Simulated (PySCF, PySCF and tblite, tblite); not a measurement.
# PhOCH2F (C₇H₇FO): conformers and averaged spectra

Which conformers does PhOCH2F (C₇H₇FO) (`FCOc1ccccc1`) populate, and what do their averaged NMR parameters look like?

Computed with tblite 0.8.0 (tight binding) and PySCF 2.14.0 (DFT, with response routines of our own); each step states its level. Atoms count from 0 throughout.

## 1. The molecule as given

16 atoms, charge 0, multiplicity 1; geometry from: MMFF94s geometry.

Bonds of the start (Å): C1–H10 1.10, C1–H9 1.11, C1–O2 1.42, C3–C4 1.39, C3–C8 1.40, C4–C5 1.40, C4–H11 1.08, C5–C6 1.39, C5–H12 1.09, C6–C7 1.39, C6–H13 1.08, C7–C8 1.40, C7–H14 1.09, C8–H15 1.08, F0–C1 1.35, O2–C3 1.38.

## 2. GFN2-xTB relaxation, conformer 1

Job settings and geometry (Å):

```
{"job": {"xc": "GFN2-xTB", "basis": "xTB", "kind": "relax"}, "charge": 0, "multiplicity": 1}
F      2.604300     1.405600    -0.939100
C      2.635700     0.521100     0.075400
O      1.790600    -0.577400    -0.215700
C      0.436700    -0.336300    -0.125100
C     -0.177200     0.906700    -0.050500
C     -1.572400     1.004100     0.040200
C     -2.349900    -0.144500     0.075100
C     -1.738300    -1.394700     0.011200
C     -0.350500    -1.497900    -0.093400
H      2.374700     1.008900     1.032300
H      3.661700     0.139100     0.156200
H      0.393800     1.825500    -0.108600
H     -2.045300     1.984300     0.094000
H     -3.427800    -0.070200     0.151200
H     -2.353700    -2.292600     0.028000
H      0.110100    -2.472800    -0.142700
```

Command:

```console
> OMP_NUM_THREADS=1 python ens_run.py task.json out
```

The driver reads the study from task.json and runs its stages one after another.

Standard output:

```text
step      E/eV     max force
  0    -743.93487    1.532
  1    -743.99687    0.403
  2    -744.01135    0.394
  3    -744.01906    0.284
  4    -744.02675    0.181
  5    -744.02859    0.158
  6    -744.03091    0.098
  7    -744.03191    0.083
  8    -744.03237    0.068
  9    -744.03261    0.056
 10    -744.03285    0.045
 11    -744.03300    0.033
 12    -744.03300    0.033
 13    -744.03306    0.020
 14    -744.03314    0.023
 15    -744.03319    0.024
 16    -744.03326    0.021
 17    -744.03333    0.023
 18    -744.03345    0.035
 19    -744.03358    0.035
 20    -744.03369    0.025
 21    -744.03375    0.018
 22    -744.03380    0.020
 23    -744.03386    0.025
 24    -744.03391    0.022
 25    -744.03395    0.013
 26    -744.03398    0.014
 27    -744.03400    0.014
 28    -744.03403    0.015
 29    -744.03406    0.013
 30    -744.03408    0.012
 31    -744.03411    0.014
 32    -744.03413    0.011
 33    -744.03414    0.010
 34    -744.03416    0.009
 35    -744.03418    0.012
 36    -744.03420    0.016
 37    -744.03423    0.017
 38    -744.03425    0.015
 39    -744.03428    0.016
 40    -744.03432    0.016
 41    -744.03435    0.018
 42    -744.03438    0.019
 43    -744.03441    0.015
 44    -744.03444    0.016
 45    -744.03446    0.014
 46    -744.03447    0.007
 47    -744.03448    0.007
 48    -744.03448    0.006
 49    -744.03449    0.009
 50    -744.03449    0.010
 51    -744.03450    0.007
 52    -744.03451    0.009
 53    -744.03452    0.010
 54    -744.03453    0.008
 55    -744.03453    0.006
 56    -744.03454    0.005
 57    -744.03454    0.006
 58    -744.03454    0.006
 59    -744.03455    0.005
 60    -744.03455    0.005
 61    -744.03455    0.004
 62    -744.03455    0.004
 63    -744.03456    0.005
 64    -744.03456    0.004
```

Hardware: 1 thread of Arm Neoverse V1, shared host.

Gain 0.100 eV; displacement 0.05 Å root mean square.

## 3. DFT optimisation, start 1: PBE0-D3(BJ)/def2-SVP

Job settings and geometry (Å):

```
{"job": {"kind": "geom", "xc": "PBE0", "basis": "def2-SVP", "d3": "d3bj", "grid": 1, "maxiter": 40}, "charge": 0, "multiplicity": 1}
F      2.643917     1.391843    -0.981266
C      2.626113     0.501170     0.067852
O      1.782223    -0.546842    -0.163079
C      0.415299    -0.341930    -0.085984
C     -0.186076     0.905963    -0.022591
C     -1.567175     0.991915     0.057196
C     -2.346569    -0.149374     0.067552
C     -1.740328    -1.393698    -0.008002
C     -0.365616    -1.493747    -0.083074
H      2.360268     1.088008     0.962025
H      3.639385     0.091060     0.147272
H      0.398339     1.812045    -0.054760
H     -2.031199     1.965656     0.105696
H     -3.421413    -0.071812     0.128037
H     -2.341850    -2.290210    -0.005807
H      0.127082    -2.451103    -0.142476
```

Standard output:

```text
step      E/eV     max force
  0    -12114.61151   0.8540
  1    -12114.65950   0.3348
  2    -12114.65656   0.2668
  3    -12114.66262   0.0638
  4    -12114.66335   0.0507
  5    -12114.66357   0.0402
  6    -12114.66361   0.0150
```

Run time: 1.8 min. Hardware: 1 thread of Arm Neoverse V1, shared host; peak memory 0.62 GiB.

Relaxing gained 0.052 eV and moved the atoms by 0.09 Å on average (rms).

## 4. Shieldings, conformer 1: PBE0/pcSseg-1 in chloroform

Job settings and geometry (Å):

```
{"job": {"xc": "PBE0", "basis": "pcSseg-1", "solvent": "chloroform", "kind": "nmr", "pop": true}, "charge": 0, "multiplicity": 1}
F      2.661910     1.487042    -0.851959
C      2.616011     0.499086     0.090407
O      1.773889    -0.518476    -0.280941
C      0.425640    -0.336266    -0.158557
C     -0.179340     0.921858    -0.102622
C     -1.565351     1.004083     0.036495
C     -2.346468    -0.146659     0.103133
C     -1.731171    -1.397551     0.027140
C     -0.350397    -1.496424    -0.100730
H      2.293704     0.958422     1.043469
H      3.621313     0.060638     0.177801
H      0.419963     1.827475    -0.201639
H     -2.037031     1.988806     0.079494
H     -3.430922    -0.071395     0.206680
H     -2.332874    -2.308450     0.073731
H      0.153522    -2.463246    -0.153310
```

Standard output:

```text
coarse grid: 14120 points
cycle   1  E = -445.3217528952  dE =  1.538e+00  |g| = 6.711e-01  |ddm| = 3.831e+00
cycle   2  E = -445.2786220422  dE =  4.313e-02  |g| = 8.610e-01  |ddm| = 1.038e+00
cycle   3  E = -445.4035157941  dE = -1.249e-01  |g| = 6.767e-02  |ddm| = 5.578e-01
cycle   4  E = -445.4042542331  dE = -7.384e-04  |g| = 3.464e-02  |ddm| = 7.876e-02
cycle   5  E = -445.4045454952  dE = -2.913e-04  |g| = 8.671e-03  |ddm| = 3.617e-02
cycle   6  E = -445.4045618631  dE = -1.637e-05  |g| = 3.329e-03  |ddm| = 9.594e-03
cycle   7  E = -445.4045645658  dE = -2.703e-06  |g| = 4.844e-04  |ddm| = 2.971e-03
final grid: 138872 points
cycle   8  E = -445.4750929934  dE = -4.296e-05  |g| = 1.103e-02  |ddm| = 4.790e-02
cycle   9  E = -445.4750718058  dE =  2.119e-05  |g| = 1.566e-02  |ddm| = 1.865e-02
cycle  10  E = -445.4751170431  dE = -4.524e-05  |g| = 1.502e-03  |ddm| = 1.122e-02
cycle  11  E = -445.4751175292  dE = -4.861e-07  |g| = 2.977e-04  |ddm| = 1.466e-03
cycle  12  E = -445.4751175419  dE = -1.267e-08  |g| = 1.331e-04  |ddm| = 3.063e-04
cycle  13  E = -445.4751175450  dE = -3.097e-09  |g| = 2.631e-05  |ddm| = 1.061e-04
cycle  14  E = -445.4751175451  dE = -1.381e-10  |g| = 1.122e-05  |ddm| = 3.109e-05
converged SCF energy = -445.4751175451

GIAO shielding tensors (ppm)
atom      isotropic    diamagn.    paramagn.     s11        s22        s33       span
  0 F      349.448     475.619    -126.171    250.291    345.860    452.192    201.901
  1 C       81.402     240.694    -159.293     59.377     76.605    108.223     48.846
  2 O      177.110     398.911    -221.802    134.340    137.210    259.779    125.439
  3 C       20.761     255.859    -235.098    -68.573     16.475    114.380    182.953
  4 C       65.707     257.086    -191.379    -23.482     47.579    173.024    196.506
  5 C       48.477     253.651    -205.174    -61.857     32.260    175.029    236.886
  6 C       56.310     254.036    -197.725    -52.053     43.067    177.918    229.971
  7 C       48.856     253.502    -204.645    -60.354     32.157    174.766    235.119
  8 C       61.223     252.634    -191.411    -28.910     47.835    164.744    193.653
  9 H       25.711      28.942      -3.231     22.742     25.688     28.702      5.960
 10 H       25.346      26.156      -0.809     20.284     25.707     30.048      9.765
 11 H       23.888      32.278      -8.390     18.700     23.896     29.070     10.370
 12 H       23.636      30.039      -6.404     20.094     24.130     26.683      6.589
 13 H       23.917      29.328      -5.411     20.636     24.832     26.283      5.647
 14 H       23.635      29.228      -5.593     20.181     24.437     26.288      6.107
 15 H       23.938      30.827      -6.889     20.039     24.039     27.736      7.697
```

Wall time 37 s (1 thread of Arm Neoverse V1, shared host); peak memory 1 GiB.

This run: HOMO -6.90 eV, LUMO -0.39 eV; dipole 1.81 D.

## 5. Single-point energy, conformer 1: PBE0/def2-SVPD in chloroform

Changed since step 4:

```diff
@@ -1,2 +1,2 @@
-{"job": {"xc": "PBE0", "basis": "pcSseg-1", "solvent": "chloroform", "kind": "nmr", "pop": true}, "charge": 0, "multiplicity": 1}
+{"job": {"xc": "PBE0", "basis": "def2-SVPD", "solvent": "chloroform", "kind": "sp"}, "charge": 0, "multiplicity": 1}
 F      2.661910     1.487042    -0.851959
```

Standard output:

```text
coarse grid: 14120 points
cycle   1  E = -445.0744539376  dE =  1.455e+00  |g| = 6.297e-01  |ddm| = 1.450e+01
cycle   2  E = -445.0310162323  dE =  4.344e-02  |g| = 8.138e-01  |ddm| = 4.250e+00
cycle   3  E = -445.1514516210  dE = -1.204e-01  |g| = 6.688e-02  |ddm| = 1.371e+00
cycle   4  E = -445.1521657714  dE = -7.142e-04  |g| = 3.398e-02  |ddm| = 3.900e-01
cycle   5  E = -445.1524527181  dE = -2.869e-04  |g| = 7.392e-03  |ddm| = 2.118e-01
cycle   6  E = -445.1524641030  dE = -1.138e-05  |g| = 3.415e-03  |ddm| = 3.038e-02
cycle   7  E = -445.1524671315  dE = -3.029e-06  |g| = 4.044e-04  |ddm| = 1.176e-02
final grid: 138872 points
cycle   8  E = -445.2222737190  dE = -4.918e-05  |g| = 1.016e-02  |ddm| = 3.103e-01
cycle   9  E = -445.2222544361  dE =  1.928e-05  |g| = 1.446e-02  |ddm| = 9.086e-02
cycle  10  E = -445.2222954332  dE = -4.100e-05  |g| = 1.398e-03  |ddm| = 4.630e-02
cycle  11  E = -445.2222958756  dE = -4.424e-07  |g| = 3.154e-04  |ddm| = 5.582e-03
cycle  12  E = -445.2222958928  dE = -1.720e-08  |g| = 1.301e-04  |ddm| = 1.776e-03
cycle  13  E = -445.2222958960  dE = -3.206e-09  |g| = 2.969e-05  |ddm| = 4.348e-04
cycle  14  E = -445.2222958962  dE = -1.950e-10  |g| = 9.889e-06  |ddm| = 2.121e-04
converged SCF energy = -445.2222958962
```

It took 23 s on 1 thread of Arm Neoverse V1, shared host; peak memory 0.95 GiB.

In short: HOMO -6.91 eV, LUMO -0.44 eV; dipole 1.80 D.

## 6. Couplings, conformer 1: B3LYP/pcJ-1+pcSseg-1

Changed since step 5:

```diff
@@ -1,2 +1,2 @@
-{"job": {"xc": "PBE0", "basis": "def2-SVPD", "solvent": "chloroform", "kind": "sp"}, "charge": 0, "multiplicity": 1}
+{"job": {"xc": "B3LYP", "basis": {"default": "pcSseg-1", "H": "pcJ-1", "F": "pcJ-1"}, "nuclei": ["H", "F", "P", "Si", "B"], "kind": "j"}, "charge": 0, "multiplicity": 1}
 F      2.661910     1.487042    -0.851959
```

Standard output:

```text
coarse grid: 14120 points
cycle   1  E = -445.8041105906  dE =  1.457e+00  |g| = 7.529e-01  |ddm| = 3.723e+00
cycle   2  E = -445.7178094459  dE =  8.630e-02  |g| = 1.055e+00  |ddm| = 1.283e+00
cycle   3  E = -445.9058037177  dE = -1.880e-01  |g| = 9.037e-02  |ddm| = 7.575e-01
cycle   4  E = -445.9070645687  dE = -1.261e-03  |g| = 4.909e-02  |ddm| = 1.092e-01
cycle   5  E = -445.9076504271  dE = -5.859e-04  |g| = 1.414e-02  |ddm| = 5.277e-02
cycle   6  E = -445.9076965713  dE = -4.614e-05  |g| = 5.134e-03  |ddm| = 1.613e-02
cycle   7  E = -445.9077031176  dE = -6.546e-06  |g| = 1.102e-03  |ddm| = 5.118e-03
final grid: 138872 points
cycle   8  E = -445.9922248848  dE = -8.252e-05  |g| = 7.155e-03  |ddm| = 4.412e-02
cycle   9  E = -445.9922138320  dE =  1.105e-05  |g| = 1.042e-02  |ddm| = 1.249e-02
cycle  10  E = -445.9922353271  dE = -2.150e-05  |g| = 1.382e-03  |ddm| = 8.156e-03
cycle  11  E = -445.9922357256  dE = -3.985e-07  |g| = 4.014e-04  |ddm| = 1.575e-03
cycle  12  E = -445.9922357537  dE = -2.806e-08  |g| = 1.859e-04  |ddm| = 4.636e-04
cycle  13  E = -445.9922357611  dE = -7.371e-09  |g| = 3.366e-05  |ddm| = 1.641e-04
cycle  14  E = -445.9922357613  dE = -2.393e-10  |g| = 1.464e-05  |ddm| = 3.720e-05
converged SCF energy = -445.9922357613

Indirect spin-spin couplings (Hz)
  i      j    bonds     total        FC       PSO       DSO        SD
  0 F    9 H    2     63.876    65.184     3.159    -0.994    -3.473
  0 F   10 H    2     58.772    59.951     3.485    -1.186    -3.477
  0 F   11 H    5      3.731     4.363    -2.836     1.901     0.303
  0 F   12 H    6      0.623     0.796     0.186    -0.363     0.004
  0 F   13 H    7     -0.232    -0.035     0.607    -0.756    -0.048
  0 F   14 H    6      0.200     0.287     0.792    -0.874    -0.006
  0 F   15 H    5     -0.436    -0.544     0.992    -1.007     0.123
  9 H   10 H    2     -4.694    -4.549     1.866    -2.011         -
  9 H   11 H    5      0.239    -0.080    -1.785     2.104         -
  9 H   13 H    7     -0.183    -0.033     0.579    -0.729         -
  9 H   14 H    6     -0.187    -0.020     0.685    -0.853         -
  9 H   15 H    5     -0.185    -0.022     0.739    -0.902         -
 10 H   11 H    5     -0.256    -0.016     1.269    -1.509         -
 10 H   13 H    7     -0.189    -0.007     0.839    -1.021         -
 11 H   12 H    3      9.376     9.543    -0.098    -0.069         -
 11 H   13 H    4      0.560     0.853     1.379    -1.672         -
 11 H   14 H    5      0.217     0.534     1.414    -1.731         -
 11 H   15 H    4      2.318     2.638     1.550    -1.870         -
 12 H   13 H    3      8.285     8.520     0.175    -0.411         -
 12 H   14 H    4      1.186     1.504     1.500    -1.819         -
 12 H   15 H    5      0.206     0.531     1.476    -1.801         -
 13 H   14 H    3      8.169     8.399     0.198    -0.428         -
 13 H   15 H    4      0.672     0.985     1.466    -1.779         -
 14 H   15 H    3      9.203     9.418     0.130    -0.345         -
```

Wall time 63 s (1 thread of Arm Neoverse V1, shared host); peak memory 1.1 GiB.

In short: HOMO -6.63 eV, LUMO -0.54 eV; dipole 1.55 D.

## 7. The ensemble: properties at PBE0/pcSseg-1 in chloroform

Job settings and geometry (Å):

```
{"job": {"study": "conf", "smiles": "FCOc1ccccc1", "search": {"seed": 2705, "n_embed": 90, "ff_keep": 18, "window": 3.0, "nmax": 8, "temps": [250, 273.15, 298.15, 323.15, 373.15], "t_ref": 298.15, "order": 0.001, "geom": true}, "level": {"nmr": {"xc": "PBE0", "basis": "pcSseg-1", "solvent": "chloroform"}, "sp": {"xc": "PBE0", "basis": "def2-SVPD", "solvent": "chloroform"}, "j": {"xc": "B3LYP", "basis": {"default": "pcSseg-1", "H": "pcJ-1", "F": "pcJ-1"}, "nuclei": ["H", "F", "P", "Si", "B"], "top": 4}}, "kind": "conf"}, "charge": 0, "multiplicity": 1}
F      2.661910     1.487042    -0.851959
C      2.616011     0.499086     0.090407
O      1.773889    -0.518476    -0.280941
C      0.425640    -0.336266    -0.158557
C     -0.179340     0.921858    -0.102622
C     -1.565351     1.004083     0.036495
C     -2.346468    -0.146659     0.103133
C     -1.731171    -1.397551     0.027140
C     -0.350397    -1.496424    -0.100730
H      2.293704     0.958422     1.043469
H      3.621313     0.060638     0.177801
H      0.419963     1.827475    -0.201639
H     -2.037031     1.988806     0.079494
H     -3.430922    -0.071395     0.206680
H     -2.332874    -2.308450     0.073731
H      0.153522    -2.463246    -0.153310
```

Standard output:

```text
conformer  sym    E(xTB)   E(DFT)   G(298.15 K)  weight  dipole/D
    1     C1      0.000    0.000    0.000   1.0000    1.801

mean shielding (ppm) by class
class atoms           250 K   273.15 K   298.15 K   323.15 K   373.15 K
  0 F  0            349.448    349.448    349.448    349.448    349.448
  1 C  1             81.402     81.402     81.402     81.402     81.402
  2 O  2             177.11     177.11     177.11     177.11     177.11
  3 C  3             20.761     20.761     20.761     20.761     20.761
  4 C  4,8           63.465     63.465     63.465     63.465     63.465
  5 C  5,7           48.667     48.667     48.667     48.667     48.667
  6 C  6              56.31      56.31      56.31      56.31      56.31
  7 H  9,10          25.529     25.529     25.529     25.529     25.529
  8 H  11,15         23.913     23.913     23.913     23.913     23.913
  9 H  12,14         23.635     23.635     23.635     23.635     23.635
 10 H  13            23.917     23.917     23.917     23.917     23.917
```

It took 2.1 min on 1 thread of Arm Neoverse V1, shared host. This counts the runs that the step sums up.

The search (ETKDG and KDG, MMFF94s, GFN2-xTB) embedded 90 structures, kept 2 distinct ones after the force field and 2 after xTB; 1 was carried on (window 3.0 kcal/mol at the search's own energies). Energies: PBE0/def2-SVPD in chloroform with D3(BJ).

The conformers at 298 K:

| no. | group | mirror pair | ΔE xTB | ΔE DFT | ΔG | weight (%) | μ (D) | F0–C1–O2–C3 (°) | C1–O2–C3–C4 (°) | A, B, C (GHz) |
| --- | --- | --- | --- | --- | --- | --- | --- | --- | --- | --- |
| 1 | C1 | yes | 0.00 | 0.00 | 0.00 | 100.0 | 1.80 | -77 | 22 | 4.11, 1.07, 0.87 |

Energies in kcal/mol. ΔG holds xTB vibrations and rotation, symmetry numbers and mirror pairs.

Shifts against references run at the same level (17O H2O 341.0, 1H TMS 31.25, 13C TMS 185.2, 19F CFCl3 179.6 ppm of shielding), by class of atoms, at 298 K:

| atoms | environment | average | measured |
| --- | --- | --- | --- |
| C3 | aromatic carbon bearing oxygen | 164.4 | – |
| C5, C7 | aromatic CH | 136.5 | – |
| C6 | aromatic CH | 128.9 | – |
| C4, C8 | aromatic CH | 121.7 | – |
| C1 | sp3 CH2 bonded to F and O | 103.8 | – |
| H12, H14 | hydrogen on an aromatic CH | 7.61 | – |
| H11, H15 | hydrogen on an aromatic CH | 7.33 | – |
| H13 | hydrogen on an aromatic CH | 7.33 | – |
| H9, H10 | hydrogen on an sp3 CH2 bonded to F and O | 5.72 | – |
| F0 | fluorine on an sp3 carbon | -169.8 | -148.7 |
| O2 | ether oxygen | 163.9 | – |

Measured: G. Saielli, R. Bini, A. Bagno, Computational 19F NMR. 2. Organic compounds, RSC Adv. 2014, ESI (exp. from Berger-Braun-Kalinowski 1994 and Everett 1995).

Couplings (Hz, B3LYP/pcJ-1+pcSseg-1; one pair named for each class), from conformers that hold 100 % of the weight:

| pair | bonds | average |
| --- | --- | --- |
| F0–H9 | 2 | 61.3 |
| H9–H10 | 2 | -4.7 |
| H11–H12 | 3 | 9.3 |
| H12–H13 | 3 | 8.2 |
| H11–H15 | 4 | 2.3 |
| H12–H14 | 4 | 1.2 |
| H11–H13 | 4 | 0.6 |

Effective distances for nuclear Overhauser effects, ⟨r⁻⁶⟩^(−1/6) over all pairs of two classes (Å): H12···H13 2.49; H11···H12 2.79; H9···H11 2.97.

## 8. Results

| quantity | value |
| --- | --- |
| conformers | 1; the first in weight is no. 1 (C1), 100 % at 298 K |
| root-mean-square dipole | 1.80 D |
| averaged 13C shifts (PBE0/pcSseg-1 in chloroform) | 164.4, 136.5, 128.9, 121.7, 103.8 ppm |
| averaged 1H shifts (PBE0/pcSseg-1 in chloroform) | 7.61, 7.33, 7.33, 5.72 ppm |
| averaged 19F shifts (PBE0/pcSseg-1 in chloroform) | -169.8 ppm |

The search found one conformer in the window, so the averages are its own values. Against 1 measured 19F shift the average misses by 21.1 ppm. Vibration is missing from the shifts, so part of that gap is not the functional's.
